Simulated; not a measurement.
# H₄NPTe: single points with varied inputs

Aim: run H₄NPTe under a spread of inputs, and see what each costs and gives.

Method: the settings change from run to run; program: unnamed code, Gaussian basis.

1 further run of the same task is left out (for a known fault of the program).

### Step 1. The geometry

An earlier PBE0-D4 in a triple-zeta def2 set relaxation fixed the geometry. Te takes a core potential in def2 sets; no spin-orbit term is included.

SMILES `NP[TeH]`, 7 atoms, charge 0, spin multiplicity 1.

Atoms are counted from 1 here; the program's logs count them from 0.

Bond lengths: N1–P2 1.692 Å, N1–H4 1.009 Å, N1–H5 1.009 Å, P2–Te3 2.503 Å, P2–H6 1.415 Å, Te3–H7 1.662 Å. Angles: P2–N1–H4 114.1°, P2–N1–H5 119.7°, H4–N1–H5 111.0°, N1–P2–Te3 109.6°, N1–P2–H6 97.0°, Te3–P2–H6 93.7°, P2–Te3–H7 96.2°.

### Step 2. wB97X/STO-3G

in.yaml

```yaml
crystal:
  periodic: [false, false, false]
  atoms:
    - {symbol: N, position_ang: [-1.042355, 0.669579, -0.481511]}
    - {symbol: P, position_ang: [-0.525020, -0.027394, 0.971467]}
    - {symbol: Te, position_ang: [1.106685, -1.862475, 0.487174]}
    - {symbol: H, position_ang: [-1.859062, 0.231990, -0.881154]}
    - {symbol: H, position_ang: [-0.366523, 0.895398, -1.196481]}
    - {symbol: H, position_ang: [0.485224, 0.918664, 1.265866]}
    - {symbol: H, position_ang: [2.262251, -0.893962, -0.210860]}
basis:
  gaussian: {orbitals: STO-3G}
hamiltonian: {xc: {name: wB97X}}
```

Command:

```bash
$ dft run in.yaml --threads 2 --pin off --events-out ev --progress --plain --max-ram 4352MiB
```

Output:

```text
Functional definition: wB97X
  name "wB97X"
  cite "Chai & Head-Gordon, J. Chem. Phys. 128, 084106 (2008) doi:10.1063/1.2834918"
  cite "Becke, J. Chem. Phys. 107, 8554 (1997) doi:10.1063/1.475007"
  parameter omega = 0.3/bohr
  parameter cx = 0.157706
  parameter cx1 = 0.726479
  parameter cx2 = 1.04760
  parameter cx3 = -5.70635
  parameter cx4 = 13.2794
  parameter css1 = -4.33879
  parameter css2 = 18.2308
  parameter css3 = -31.7430
  parameter css4 = 17.2901
  parameter cos1 = 2.37031
  parameter cos2 = -11.3995
  parameter cos3 = 6.58405
  parameter cos4 = -3.78132
  # The coefficients of nought are those of the uniform gas.
  exchange = spin_sum(e_x_unif_sr(omega)*poly(b97_u_x, 1 - cx, cx1, cx2, cx3, cx4)) + cx*exact_x_sr(omega)
      + exact_x_lr(omega)
  correlation = spin_sum(e_c_pw_same_spin*poly(b97_u_same, 1, css1, css2, css3, css4))
      + integral(e_c_pw_opposite_spin*poly(b97_u_opposite, 1, cos1, cos2, cos3, cos4))
509 factors; integrals over basis functions are off by at most 3.4e-5 eV
154 factors; integrals over basis functions are off by at most 1.0e-6 eV
mean field evaluation 1: about -188935.9763 eV, gradient 1.6e1 eV
mean field evaluation 2: about -188936.9406 eV, gradient 7.1e0 eV
mean field evaluation 4: about -188937.0963 eV, gradient 2.1e-1 eV
mean field evaluation 8: about -188937.0876 eV, gradient 1.7e-3 eV
mean field -188937.08755186 eV, -6943.3099013732 hartree, gradient 4.6e-5 eV, S^2 0.000000; 0 other end points of the search recorded, 0 dependent functions left out
reference -188937.08753355 eV, -6943.3099007003 hartree; 39, 39 occupied and 6, 6 virtual orbitals, 509 factors
Total energy: -188937.08753355 eV, -6943.3099007003 hartree
```

Run time: 1.8 s. Hardware: 2 threads of Arm Neoverse V2, shared host.

### Step 3. r2SCANh/def2-mTZVP

This run has D4 dispersion.

in.yaml: that of step 2 with these lines changed.

```diff
@@ -11,3 +11,3 @@
 basis:
-  gaussian: {orbitals: STO-3G}
-hamiltonian: {xc: {name: wB97X}}
+  gaussian: {orbitals: def2-mTZVP}
+hamiltonian: {xc: {name: r2SCANh}, dispersion: d4}
```

Same command.

Output:

```text
Functional definition: r2SCANh
  name "r2SCANh"
  cite "Bursch, Neugebauer, Ehlert & Grimme, J. Chem. Phys. 156, 134105 (2022) doi:10.1063/5.0086040"
  cite "Furness, Kaplan, Ning, Perdew & Sun, J. Phys. Chem. Lett. 11, 8208 (2020) doi:10.1021/acs.jpclett.0c02405"
  cite "Furness, Kaplan, Ning, Perdew & Sun, J. Phys. Chem. Lett. 11, 9248 (2020) doi:10.1021/acs.jpclett.0c03077"
  parent r2scan
  parameter a = 0.1
  parameter k0 = 0.174
  parameter k1 = 0.065
  parameter a1 = 4.9479
  exchange = (1 - a)*r2scan_x(k0 = k0, k1 = k1, a1 = a1) + a*exact_x
  correlation = r2scan_c
898 factors; their error is unknown
mean field evaluation 1: about -18132.7071 eV, gradient 5.7e1 eV
mean field evaluation 2: about -18105.8524 eV, gradient 1.1e2 eV
mean field evaluation 4: about -18138.6102 eV, gradient 7.0e0 eV
mean field evaluation 8: about -18138.7356 eV, gradient 1.5e-1 eV
mean field evaluation 16: about -18138.7307 eV, gradient 7.9e-5 eV
mean field -18138.73071743 eV, -666.5860589922 hartree, gradient 3.0e-5 eV, S^2 0.000000; 0 other end points of the search recorded, 0 dependent functions left out
reference -18138.73072736 eV, -666.5860593573 hartree; 25, 25 occupied and 64, 64 virtual orbitals, 898 factors
Total energy: -18138.77107238 eV, -666.5875420094 hartree
```

Run time: 2.8 s. Hardware: 2 threads of Arm Neoverse V2, shared host.

### Step 4. PBE/def2-TZVPP

Options: multiplicity 3.

in.yaml: that of step 3 with these lines changed.

```diff
@@ -11,3 +11,5 @@
 basis:
-  gaussian: {orbitals: def2-mTZVP}
-hamiltonian: {xc: {name: r2SCANh}, dispersion: d4}
+  gaussian: {orbitals: def2-TZVPP}
+magnetization: {spin_polarized: true, initial_magnetization: 2}
+hamiltonian: {xc: {name: PBE}}
+output: {forces: true}
```

Launched as before.

Output:

```text
Functional definition: PBE
  name "PBE"
  cite "Perdew, Burke & Ernzerhof, Phys. Rev. Lett. 77, 3865 (1996) doi:10.1103/PhysRevLett.77.3865"
  parent pbe
  parameter kappa = 0.804
  parameter beta = 0.06672455060314922
  exchange = pbe_x(kappa = kappa, mu = beta*pi^2/3)
  correlation = pbe_c(beta = beta)
1064 factors; their error is unknown
mean field evaluation 1: about -18117.8760 eV, gradient 5.1e1 eV
mean field evaluation 2: about -18027.5061 eV, gradient 1.2e2 eV
mean field evaluation 4: about -18119.9465 eV, gradient 3.2e1 eV
mean field evaluation 8: about -18128.8679 eV, gradient 2.3e0 eV
mean field evaluation 16: about -18128.7710 eV, gradient 9.3e-2 eV
mean field evaluation 32: about -18128.7710 eV, gradient 1.6e-4 eV
mean field evaluation 64: about -18128.7102 eV, gradient 7.4e-1 eV
mean field -18128.77103988 eV, -666.2200475933 hartree, gradient 1.1e-5 eV, S^2 2.003390; 8 other end points of the search recorded, 0 dependent functions left out
the calculation of the forces begins
reference -18128.77107717 eV, -666.2200489635 hartree; 26, 24 occupied and 153, 155 virtual orbitals, 1064 factors
Total energy: -18128.77107717 eV, -666.2200489635 hartree
Atom 0 at    -1.042355     0.669579    -0.481511 Å, force    -0.290628     0.340974    -0.772661 eV/Å
Atom 1 at    -0.525020    -0.027394     0.971467 Å, force    -1.418102     1.717683     1.732161 eV/Å
Atom 2 at     1.106685    -1.862475     0.487174 Å, force     1.249624    -3.634290    -0.164177 eV/Å
Atom 3 at    -1.859062     0.231990    -0.881154 Å, force    -0.285652    -0.154729    -0.187018 eV/Å
Atom 4 at    -0.366523     0.895398    -1.196481 Å, force     0.321458     0.208706    -0.418785 eV/Å
Atom 5 at     0.485224     0.918664     1.265866 Å, force     0.162459     0.405053     0.223906 eV/Å
Atom 6 at     2.262251    -0.893962    -0.210860 Å, force     0.260841     1.116602    -0.413425 eV/Å
Dipole moment:    -0.040316     0.091049    -0.371830 e Å
```

It took 13 s on 2 threads of Arm Neoverse V2, shared host.

Largest force 3.847 eV/Å, dipole 1.85 D, ⟨S²⟩ 2.003.

### Step 5. B97M-V/def2-SVP

Set apart from the defaults: unrestricted orbitals, a grid of angular degree 47.

in.yaml: that of step 4 with these lines changed.

```diff
@@ -11,5 +11,4 @@
 basis:
-  gaussian: {orbitals: def2-TZVPP}
-magnetization: {spin_polarized: true, initial_magnetization: 2}
-hamiltonian: {xc: {name: PBE}}
-output: {forces: true}
+  gaussian: {orbitals: def2-SVP, final_grid: {core_spheres: 20, valence_spheres: 16, degree: 47}}
+magnetization: {spin_polarized: true, initial_magnetization: 0}
+hamiltonian: {xc: {name: B97M-V}}
```

Launched as before.

Output:

```text
Functional definition: B97M-V
  name "B97M-V"
  cite "Mardirossian & Head-Gordon, J. Chem. Phys. 142, 074111 (2015) doi:10.1063/1.4907719"
  cite "Becke, J. Chem. Phys. 107, 8554 (1997) doi:10.1063/1.475007"
  cite "Vydrov & Van Voorhis, J. Chem. Phys. 133, 244103 (2010) doi:10.1063/1.3521275"
  # Of w^i u^j: cxij and so on, Table III.
  parameter cx00 = 1.000
  parameter cx01 = 1.308
  parameter cx02 = 1.901
  parameter cx10 = 0.416
  parameter cx11 = 3.070
  parameter css00 = 1.000
  parameter css02 = -1.855
  parameter css10 = -5.668
  parameter css32 = -20.497
  parameter css42 = -20.364
  parameter cos00 = 1.000
  parameter cos01 = 1.573
  parameter cos03 = -6.298
  parameter cos10 = 2.535
  parameter cos32 = -6.427
  parameter b = 6.0
  parameter c = 0.01
  gx(w, u) = cx00 + cx01*u + cx02*u^2 + (cx10 + cx11*u)*w
  gss(w, u) = css00 + css02*u^2 + css10*w + (css32*w^3 + css42*w^4)*u^2
  gos(w, u) = cos00 + cos01*u + cos03*u^3 + cos10*w + cos32*w^3*u^2
  exchange = spin_sum(e_x_unif_s*gx(b97_w, b97_u_x))
  correlation = spin_sum(e_c_pw_mod_same_spin*gss(b97_w, b97_u_same))
      + integral(e_c_pw_mod_opposite_spin*gos(b97_w_opposite, b97_u_opposite)) + vv10(b, c)
931 factors; their error is unknown
mean field evaluation 1: about -18125.3804 eV, gradient 3.4e1 eV
mean field evaluation 2: about -18097.7628 eV, gradient 7.3e1 eV
mean field evaluation 4: about -18130.0393 eV, gradient 4.6e0 eV
mean field evaluation 8: about -18130.1668 eV, gradient 1.3e-1 eV
mean field evaluation 16: about -18130.1669 eV, gradient 9.8e-6 eV
mean field -18130.16687132 eV, -666.2713434525 hartree, gradient 9.8e-6 eV, S^2 0.000000; 0 other end points of the search recorded, 0 dependent functions left out
reference -18130.16691502 eV, -666.2713450585 hartree; 25, 25 occupied and 53, 53 virtual orbitals, 931 factors
Total energy: -18130.16691502 eV, -666.2713450585 hartree
```

Run time: 5.5 s. Hardware: 2 threads of Arm Neoverse V2, shared host.

⟨S²⟩ 0.000.

### Step 6. RPA/STO-3G

Options: charge -1, multiplicity 2, a grid of angular degree 23, high accuracy.

in.yaml: that of step 5 with these lines changed.

```diff
@@ -11,4 +11,7 @@
 basis:
-  gaussian: {orbitals: def2-SVP, final_grid: {core_spheres: 20, valence_spheres: 16, degree: 47}}
-magnetization: {spin_polarized: true, initial_magnetization: 0}
-hamiltonian: {xc: {name: B97M-V}}
+  gaussian: {orbitals: STO-3G, final_grid: {core_spheres: 8, valence_spheres: 7, degree: 23}}
+total_charge: -1
+magnetization: {spin_polarized: true, initial_magnetization: 1}
+hamiltonian: {xc: {name: r2SCAN}}
+correlation: {method: rpa}
+accuracy: high
```

The command is unchanged.

Output:

```text
Functional definition: r2SCAN
  name "r2SCAN"
  cite "Furness, Kaplan, Ning, Perdew & Sun, J. Phys. Chem. Lett. 11, 8208 (2020) doi:10.1021/acs.jpclett.0c02405"
  cite "Furness, Kaplan, Ning, Perdew & Sun, J. Phys. Chem. Lett. 11, 9248 (2020) doi:10.1021/acs.jpclett.0c03077"
  parent r2scan
  parameter k0 = 0.174
  parameter k1 = 0.065
  parameter a1 = 4.9479
  exchange = r2scan_x(k0 = k0, k1 = k1, a1 = a1)
  correlation = r2scan_c
711 factors; integrals over basis functions are off by at most 9.5e-9 eV
mean field evaluation 1: about -188926.8496 eV, gradient 1.6e1 eV
mean field evaluation 2: about -188926.8093 eV, gradient 1.6e1 eV
mean field evaluation 4: about -188930.3858 eV, gradient 5.4e0 eV
mean field evaluation 8: about -188930.6978 eV, gradient 2.6e-1 eV
mean field evaluation 16: about -188930.6987 eV, gradient 2.3e-5 eV
mean field evaluation 32: about -188926.2658 eV, gradient 9.0e0 eV
mean field -188930.69867977 eV, -6943.0751146545 hartree, gradient 3.1e-8 eV, S^2 0.751931; 2 other end points of the search recorded, 0 dependent functions left out
24 core orbitals not correlated: weight in the atoms' cores, before any rotation towards them, 1.000 or more for the frozen orbitals, at most 0.000 for the correlated occupied ones
reference -188843.03303738 eV, -6939.8534617187 hartree; 16, 15 occupied and 5, 6 virtual orbitals, 711 factors
Total energy: -188848.22111036 eV, -6940.0441198841 hartree
```

It took 2.5 s on 2 threads of Arm Neoverse V2, shared host.

⟨S²⟩ 0.752.

### Step 7. wB97/ANO-RCC-VTZP

This run has coordinates scaled by 0.92.

in.yaml

```yaml
crystal:
  periodic: [false, false, false]
  atoms:
    - {symbol: N, position_ang: [-0.958966, 0.616012, -0.442990]}
    - {symbol: P, position_ang: [-0.483019, -0.025202, 0.893749]}
    - {symbol: Te, position_ang: [1.018150, -1.713477, 0.448200]}
    - {symbol: H, position_ang: [-1.710337, 0.213431, -0.810662]}
    - {symbol: H, position_ang: [-0.337201, 0.823766, -1.100762]}
    - {symbol: H, position_ang: [0.446407, 0.845171, 1.164597]}
    - {symbol: H, position_ang: [2.081271, -0.822445, -0.193991]}
basis:
  gaussian: {orbitals: ANO-RCC-VTZP}
hamiltonian: {xc: {name: wB97}}
output: {forces: true}
```

Same command.

Output:

```text
Functional definition: wB97
  name "wB97"
  cite "Chai & Head-Gordon, J. Chem. Phys. 128, 084106 (2008) doi:10.1063/1.2834918"
  cite "Becke, J. Chem. Phys. 107, 8554 (1997) doi:10.1063/1.475007"
  parameter omega = 0.4/bohr
  parameter cx1 = 1.13116
  parameter cx2 = -2.74915
  parameter cx3 = 12.0900
  parameter cx4 = -5.71642
  parameter css1 = -2.55352
  parameter css2 = 11.8926
  parameter css3 = -26.9452
  parameter css4 = 17.0927
  parameter cos1 = 3.99051
  parameter cos2 = -17.0066
  parameter cos3 = 1.07292
  parameter cos4 = 8.88211
  # The coefficients of nought are those of the uniform gas.
  exchange = spin_sum(e_x_unif_sr(omega)*poly(b97_u_x, 1, cx1, cx2, cx3, cx4)) + exact_x_lr(omega)
  correlation = spin_sum(e_c_pw_same_spin*poly(b97_u_same, 1, css1, css2, css3, css4))
      + integral(e_c_pw_opposite_spin*poly(b97_u_opposite, 1, cos1, cos2, cos3, cos4))
1415 factors; their error is unknown
441 factors; integrals over basis functions are off by at most 3.6e-5 eV
mean field evaluation 1: about -195748.1995 eV, gradient 4.7e1 eV
mean field evaluation 2: about -195749.0067 eV, gradient 4.2e1 eV
mean field evaluation 4: about -195752.2432 eV, gradient 1.6e0 eV
mean field evaluation 8: about -195752.2496 eV, gradient 9.0e-2 eV
mean field evaluation 16: about -195752.2130 eV, gradient 1.6e-4 eV
mean field -195752.21304492 eV, -7193.7611437853 hartree, gradient 5.6e-5 eV, S^2 0.000000; 0 other end points of the search recorded, 0 dependent functions left out
the calculation of the forces begins
reference -195752.21302814 eV, -7193.7611431686 hartree; 39, 39 occupied and 149, 149 virtual orbitals, 1415 factors
Total energy: -195752.21302814 eV, -7193.7611431686 hartree
Relativity: scalar
Atom 0 at    -0.958966     0.616012    -0.442990 Å, force    -1.241753     2.727743    -0.063459 eV/Å
Atom 1 at    -0.483019    -0.025202     0.893749 Å, force    -1.737558    -2.256827     4.921823 eV/Å
Atom 2 at     1.018150    -1.713477     0.448200 Å, force    -0.277653    -3.742504     0.761938 eV/Å
Atom 3 at    -1.710337     0.213431    -0.810662 Å, force    -4.050631    -1.728347    -1.977855 eV/Å
Atom 4 at    -0.337201     0.823766    -1.100762 Å, force     3.093589     1.276642    -3.412448 eV/Å
Atom 5 at     0.446407     0.845171     1.164597 Å, force     2.133638     2.084469     1.028666 eV/Å
Atom 6 at     2.081271    -0.822445    -0.193991 Å, force     2.080367     1.638823    -1.258665 eV/Å
Dipole moment:    -0.015212     0.210712    -0.397319 e Å
```

Wall time 25 s (2 threads of Arm Neoverse V2, shared host); peak memory 0.55 GiB.

Largest force 5.687 eV/Å, dipole 2.16 D.

### Step 8. LC-wPBE/def2-mTZVP

Set apart from the defaults: high accuracy, the search for lower states set to full.

in.yaml

```yaml
crystal:
  periodic: [false, false, false]
  atoms:
    - {symbol: N, position_ang: [-1.042355, 0.669579, -0.481511]}
    - {symbol: P, position_ang: [-0.525020, -0.027394, 0.971467]}
    - {symbol: Te, position_ang: [1.106685, -1.862475, 0.487174]}
    - {symbol: H, position_ang: [-1.859062, 0.231990, -0.881154]}
    - {symbol: H, position_ang: [-0.366523, 0.895398, -1.196481]}
    - {symbol: H, position_ang: [0.485224, 0.918664, 1.265866]}
    - {symbol: H, position_ang: [2.262251, -0.893962, -0.210860]}
basis:
  gaussian: {orbitals: def2-mTZVP}
hamiltonian: {xc: {name: LC-wPBE}}
accuracy: high
scf: {lower_state_search: full}
output: {forces: true}
```

Launched as before.

Output:

```text
Functional definition: LC-wPBE
  name "LC-wPBE"
  cite "Vydrov & Scuseria, J. Chem. Phys. 125, 234109 (2006) doi:10.1063/1.2409292"
  cite "Heyd & Scuseria, J. Chem. Phys. 120, 7274 (2004) doi:10.1063/1.1668634"
  cite "Ernzerhof & Perdew, J. Chem. Phys. 109, 3313 (1998) doi:10.1063/1.476928"
  cite "Perdew, Burke & Ernzerhof, Phys. Rev. Lett. 77, 3865 (1996) doi:10.1103/PhysRevLett.77.3865"
  parent pbe
  parameter omega = 0.4/bohr
  exchange = pbe_x_sr(omega) + exact_x_lr(omega)
  correlation = pbe_c
1869 factors; integrals over basis functions are off by at most 3.9e-9 eV
537 factors; integrals over basis functions are off by at most 2.1e-9 eV
mean field evaluation 1: about -18131.4762 eV, gradient 4.3e1 eV
mean field evaluation 2: about -18131.4768 eV, gradient 4.3e1 eV
mean field evaluation 4: about -18135.0172 eV, gradient 2.8e0 eV
mean field evaluation 8: about -18135.0530 eV, gradient 8.9e-2 eV
mean field evaluation 16: about -18135.0531 eV, gradient 8.9e-5 eV
mean field -18135.05308122 eV, -666.4509083544 hartree, gradient 3.1e-8 eV, S^2 0.000000; 0 other end points of the search recorded, 0 dependent functions left out
the calculation of the forces begins
reference -18135.05308122 eV, -666.4509083544 hartree; 25, 25 occupied and 64, 64 virtual orbitals, 1869 factors
Total energy: -18135.05308122 eV, -666.4509083544 hartree
Atom 0 at    -1.042355     0.669579    -0.481511 Å, force    -0.020170    -0.069919    -0.093726 eV/Å
Atom 1 at    -0.525020    -0.027394     0.971467 Å, force     0.336514    -0.029763     0.133083 eV/Å
Atom 2 at     1.106685    -1.862475     0.487174 Å, force    -0.100180     0.123039    -0.019471 eV/Å
Atom 3 at    -1.859062     0.231990    -0.881154 Å, force    -0.043061     0.040418    -0.047911 eV/Å
Atom 4 at    -0.366523     0.895398    -1.196481 Å, force     0.002354     0.009646    -0.031264 eV/Å
Atom 5 at     0.485224     0.918664     1.265866 Å, force    -0.122030    -0.062877     0.034436 eV/Å
Atom 6 at     2.262251    -0.893962    -0.210860 Å, force    -0.053427    -0.010545     0.024853 eV/Å
Dipole moment:    -0.025270     0.161156    -0.346393 e Å
```

Run time: 6.5 s. Hardware: 2 threads of Arm Neoverse V2, shared host.

Largest force 0.363 eV/Å, dipole 1.84 D.

### Step 9. All runs side by side

| level | charge | multiplicity | geometry | functions | energy (eV) | time |
| --- | --- | --- | --- | --- | --- | --- |
| wB97X/STO-3G | 0 | 1 | relaxed | 45 | -188937.088 | 1.8 s |
| r2SCANh/def2-mTZVP | 0 | 1 | relaxed | 89 | -18138.771 | 2.8 s |
| PBE/def2-TZVPP | 0 | 3 | relaxed | 179 | -18128.771 | 13 s |
| B97M-V/def2-SVP | 0 | 1 | relaxed | 78 | -18130.167 | 5.5 s |
| RPA/STO-3G | -1 | 2 | relaxed | 45 | -188848.221 | 2.5 s |
| wB97/ANO-RCC-VTZP | 0 | 1 | scaled | 188 | -195752.213 | 25 s |
| LC-wPBE/def2-mTZVP | 0 | 1 | relaxed | 89 | -18135.053 | 6.5 s |

### Step 10. What came out

| quantity | value |
| --- | --- |
| runs | 7 |
| quickest | wB97X/STO-3G, 1.8 s |
| slowest | wB97/ANO-RCC-VTZP, 25 s |
| spread of total energies, same state and geometry | 170806.9 eV |

**Reading.** Run time spans a factor of 14, from wB97X/STO-3G to wB97/ANO-RCC-VTZP. The jobs differ in tasks and options as well as level. The totals spread over 170807 eV; they can't be compared across methods or bases. At the PBE0-D4/def2-TZVP geometry and in the same state, runs without warnings or point charges leave forces up to 0.36 eV/Å (LC-wPBE/def2-mTZVP), against 5.7 eV/Å where the atoms were moved.
